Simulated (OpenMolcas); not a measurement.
**Fe⁴⁺ among point charges: CASSCF and CASPT2 levels and susceptibility**

How does a field of 6 point charges split the states of Fe⁴⁺, and what χT follows?

Method: state-averaged CASSCF and CASPT2, spin-orbit coupling by RASSI with atomic mean-field integrals. Code: OpenMolcas 26.06.

## Step 1: The atom as given

| Quantity | Value |
| --- | --- |
| Species | Fe⁴⁺ (iron, Z = 26, 22 electrons) |
| Basis | ANO-RCC-VDZP [5s4p2d1f], 34 functions |
| Scalar Hamiltonian | DKH2, point nucleus |
| Inactive shells | 1s 2s 2p 3s 3p |
| Active space | 4 electrons in 5 orbitals (3d) |
| Some configurations of this space | 3d⁴ |
| Orbitals | optimised for each spin and parity, averaged over all roots |

The outer shells:

3d4
```
3d [↑ ][↑ ][↑ ][↑ ][  ]
```

The ion sits among 6 point charges of -2 e arranged as an octahedron (Oh), 2.24 Å from the ion.

Each step is its own input file, run in one work folder so that later steps find the files of earlier ones. Labels, J, g values, rates, χT and fits are worked out afterwards by a script from the matrices that RASSI stores. The input lists half of the charges; inversion (Group=XYZ) makes the rest.

## Step 2: GATEWAY and SEWARD: basis and integrals

Contents of a.inp:

```
&GATEWAY
Coord
1

Fe 0.0 0.0 0.0
Basis=ANO-RCC-VDZP
Group=XYZ
NoMove
AngMom=0.0 0.0 0.0
AMFI
XField
3 Angstrom 0
2.240000 0.000000 0.000000 -2.000000
0.000000 2.240000 0.000000 -2.000000
0.000000 0.000000 2.240000 -2.000000
&SEWARD
```

Launch:

```console
$ OMP_NUM_THREADS=1 MOLCAS_MEM=1689 MOLCAS_PROJECT=a pymolcas a.inp > a.log
```

Log:

```text
Basis set label: FE.ANO-RCC...5S4P2D1F.

      Electronic valence basis set:
      ------------------
      Associated Effective Charge  26.000000 au
      Associated Actual Charge     26.000000 au
      Nuclear Model: Point charge

      Shell  nPrim  nBasis  Cartesian Spherical Contaminant
         s      21       5        X
         p      15       4        X
         d      10       2                 X
         f       6       1                 X
                  Relativistic Douglas-Kroll-Hess integrals:
                    - DKH order of Hamiltonian: 2
                    - DKH order of Properties : 0
                  Atomic mean-field integrals
```

## Step 3: Reference wave functions, quintets of even parity, 5 roots

Contents of a.inp:

```
&RASSCF
FileOrb=start.orb
Symmetry=1
Spin=5
nActEl=4 0 0
Inactive=3 6
Ras2=5 0
CIRoot=5 5 1
SDav=5
CIMx=300
Iter=120 100
PrWF=0.3
OrbListing=Nothing
MaxOrb=0
>>> COPY $Project.JobIph JOB001
```

start.orb holds the contracted functions of the basis, ordered by shell, or the orbitals of the step before.

Log, shortened:

```text
[...]
      Number of active orbitals                  5
[...]
      Spin quantum number                      2.0
[...]
      Active orbitals                            5   0
[...]
      Number of CSFs                             5
      Number of root(s) required                 5
[...]
      Convergence after  8 iterations
[...]
      Natural orbitals and occupation numbers for root  1
      sym 1:   1.000000   1.000000   1.000000   1.000000   0.000000
      Natural orbitals and occupation numbers for root  2
      sym 1:   1.000000   1.000000  -0.000000   1.000000   1.000000
      Natural orbitals and occupation numbers for root  3
      sym 1:   1.000000   0.000000   1.000000   1.000000   1.000000
::    RASSCF root number  1 Total energy:  -1278.84193960
::    RASSCF root number  2 Total energy:  -1278.84193960
::    RASSCF root number  3 Total energy:  -1278.83635603
::    RASSCF root number  4 Total energy:  -1278.83635603
::    RASSCF root number  5 Total energy:  -1278.83635603
```

## Step 4: Reference wave functions, triplets of even parity, 45 roots

Contents of a.inp:

```
&RASSCF
FileOrb=start.orb
Symmetry=1
Spin=3
nActEl=4 0 0
Inactive=3 6
Ras2=5 0
CIRoot=45 45 1
SDav=45
CIMx=300
Iter=120 100
PrWF=0.3
OrbListing=Nothing
MaxOrb=0
>>> COPY $Project.JobIph JOB002
```

Launch:

```console
$ OMP_NUM_THREADS=1 MOLCAS_MEM=1689 MOLCAS_PROJECT=a pymolcas a.inp > a.log
```

Log, shortened:

```text
[...]
      Number of active orbitals                  5
[...]
      Spin quantum number                      1.0
[...]
      Active orbitals                            5   0
[...]
      Number of CSFs                            45
      Number of root(s) required                45
[...]
      Convergence after  7 iterations
[...]
      Natural orbitals and occupation numbers for root  1
      sym 1:   0.984701   0.427468   0.984705   0.302011   1.301115
      Natural orbitals and occupation numbers for root  2
      sym 1:   0.984701   0.302017   1.301115   0.427462   0.984705
      Natural orbitals and occupation numbers for root  3
      sym 1:   1.301125   0.301805   0.984694   0.427681   0.984694
::    RASSCF root number  1 Total energy:  -1278.72130843
::    RASSCF root number  2 Total energy:  -1278.72130843
::    RASSCF root number  3 Total energy:  -1278.72130843
[...]
::    RASSCF root number 27 Total energy:  -1278.68600120
::    RASSCF root number 28 Total energy:  -1278.68179070
::    RASSCF root number 29 Total energy:  -1278.68179070
::    RASSCF root number 30 Total energy:  -1278.68179070
```

## Step 5: Reference wave functions, singlets of even parity, 50 roots

Contents of a.inp:

```
&RASSCF
FileOrb=start.orb
Symmetry=1
Spin=1
nActEl=4 0 0
Inactive=3 6
Ras2=5 0
CIRoot=50 50 1
SDav=50
CIMx=300
Iter=120 100
PrWF=0.3
OrbListing=Nothing
MaxOrb=0
>>> COPY $Project.JobIph JOB003
```

Launch:

```console
$ OMP_NUM_THREADS=1 MOLCAS_MEM=1689 MOLCAS_PROJECT=a pymolcas a.inp > a.log
```

Log, shortened:

```text
[...]
      Number of active orbitals                  5
[...]
      Spin quantum number                      0.0
[...]
      Active orbitals                            5   0
[...]
      Number of CSFs                            50
      Number of root(s) required                50
[...]
      Convergence after  7 iterations
[...]
      Natural orbitals and occupation numbers for root  1
      sym 1:   1.315793   0.277543   0.951363   0.433750   1.021551
      Natural orbitals and occupation numbers for root  2
      sym 1:   0.876678   0.433750   1.241109   0.277543   1.170920
      Natural orbitals and occupation numbers for root  3
      sym 1:   1.048548   0.059675   1.290500   0.651134   0.950142
::    RASSCF root number  1 Total energy:  -1278.66142063
::    RASSCF root number  2 Total energy:  -1278.66142063
::    RASSCF root number  3 Total energy:  -1278.66097219
[...]
::    RASSCF root number 27 Total energy:  -1278.59681808
::    RASSCF root number 28 Total energy:  -1278.59681808
::    RASSCF root number 29 Total energy:  -1278.56258718
::    RASSCF root number 30 Total energy:  -1278.56258718
```

## Step 6: State interaction with spin-orbit coupling

Contents of a.inp:

```
&RASSI
NrOfJobIphs=3 5 45 50
1 2 3 4 5
1 2 3 4 5 6 7 8 9 10 11 12 13 14 15 16 17 18 19 20 21 22 23 24 25 26 27
28 29 30 31 32 33 34 35 36 37 38 39 40 41 42 43 44 45
1 2 3 4 5 6 7 8 9 10 11 12 13 14 15 16 17 18 19 20 21 22 23 24 25 26 27
28 29 30 31 32 33 34 35 36 37 38 39 40 41 42 43 44 45 46 47 48 49 50
IphNames
JOB001
JOB002
JOB003
EJob
SpinOrbit
DIPRint=1.0
SOCoupling=1000.0
Subsets=2
Property=9
'ANGMOM' 1 'ANGMOM' 2 'ANGMOM' 3 'MLTPL  1' 1 'MLTPL  1' 2 'MLTPL  1' 3
'AMFI' 1 'AMFI' 2 'AMFI' 3
SOProperty=3
'ANGMOM' 1 'ANGMOM' 2 'ANGMOM' 3
```

Launch:

```console
$ OMP_NUM_THREADS=1 MOLCAS_MEM=1689 MOLCAS_PROJECT=a pymolcas a.inp > a.log
```

Log, shortened:

```text
SPIN-FREE ENERGIES:
  (Shifted by EMIN (a.u.) =      -1278.8419395987)
 SF State       Relative EMIN(au)   Rel lowest level(eV)    D:o, cm**(-1)      L_eff
     1             0.0000000000        0.0000000000              0.0000         2.0
     2             0.0000000000        0.0000000000              0.0000         2.0
     3             0.0055835681        0.1519366275           1225.4515         2.0
     4             0.0055835681        0.1519366275           1225.4515         2.0
     5             0.0055835681        0.1519366275           1225.4515         2.0
     6             0.1206311673        3.2825412860          26475.4810         4.9
     7             0.1206311673        3.2825412860          26475.4810         4.9
     8             0.1206311673        3.2825412860          26475.4810         4.9
     9             0.1223614859        3.3296256544          26855.2420         5.0
    10             0.1223614859        3.3296256544          26855.2420         5.0
[...]
Eigenvalues of complex Hamiltonian:
   -----------------------------------
  (Shifted by EMIN (a.u.) =      -1278.8419395987)
 SO State       Relative EMIN(au)   Rel lowest level(eV)    D:o, cm**(-1)     J-value
     1            -0.0018537309        0.0000000000              0.0000         1.0
     2            -0.0013785647        0.0129299312            104.2869         1.5
     3            -0.0013785647        0.0129299312            104.2869         1.5
     4            -0.0013785647        0.0129299312            104.2869         1.3
     5            -0.0008235980        0.0280313444            226.0880         2.1
     6            -0.0008235980        0.0280313444            226.0880         1.6
     7            -0.0005002199        0.0368309086            297.0613         1.9
     8            -0.0005002199        0.0368309086            297.0613         2.2
     9            -0.0005002199        0.0368309086            297.0613         2.2
    10            -0.0000917957        0.0479446993            386.7001         2.4
    11             0.0044079506        0.1703890332           1374.2802         1.9
[...]
```

Time for these steps: 23 s (1 thread of Arm Neoverse V2, shared host).

States without spin-orbit coupling:

```
state  degeneracy  E (cm-1)  free-ion L (%)
   5E           2         0         D (100)
  5T2           3      1225         D (100)
  3T1           3     26475          H (95)
   3E           2     26855         H (100)
  3T2           3     27608          H (97)
  3T1           3     27829          H (92)
  3T1           3     30201          P (72)
  3A2           1     30802         F (100)
  3T2           3     31289          F (95)
  3T1           3     32195          F (78)
  3A1           1     33543         G (100)
  3T1           3     34110          G (96)
   3E           2     34225         G (100)
  3T2           3     35149          G (98)
   1E           2     39619          I (97)
  1T2           3     39718          I (94)
  1A2           1     40135         I (100)
  1T2           3     40953          I (84)
  1A1           1     40970          I (81)
  1T1           3     40987          I (85)
  1T2           3     42038          G (79)
   1E           2     43124          G (97)
   3E           2     43675         D (100)
  1T1           3     43835          G (85)
```

With spin-orbit coupling:

```
E (cm-1)  Degeneracy  Label  2S+1
     0.0           1     A1     5
   104.3           3     T1     5
   226.1           2      E     5
   297.1           3     T2     5
   386.7           1     A2     5
    1374           3     T2     5
    1480           3     T1     5
    1668           1     A1     5
    1846           3     T1     5
    1884           2      E     5
    2050           3     T2     5
   26581           3     T2     3
   26681           2      E     3
   26905           3     T1     3
   27020           1     A1     3
   27188           3     T1     3
   27262           3     T2     3
   27649           1     A1     3
   27746           2      E     3
   27806           3     T1     3
   28001           3     T1     3
   28093           3     T2     3
   28242           1     A2     3
   28453           3     T2     3
```

The table of states holds 24 of 43 computed; the rest, higher up, is left out.

Powder χT (cm³ K/mol): 0.03 at 2 K, 0.08 at 5 K, 0.16 at 10 K, 0.33 at 20 K, 0.79 at 50 K, 1.26 at 100 K, 1.53 at 150 K, 1.70 at 200 K, 1.83 at 250 K, 1.92 at 300 K.

Orbitals of the lowest block (energies include the constant potential of the surroundings):

```
shell     space  energy (hartree)  mean occupation  ⟨r²⟩ (bohr²)
   1s  inactive         -263.0741            2.000       0.00455
   2s  inactive          -31.8910            2.000        0.0830
   2p  inactive          -26.9574            6.000        0.0677
   3s  inactive           -3.5744            2.000         0.746
   3p  inactive           -2.0569            6.000         0.813
   3d      RAS2                              4.000          1.04
```

(Part 1 of 2 ends here.)
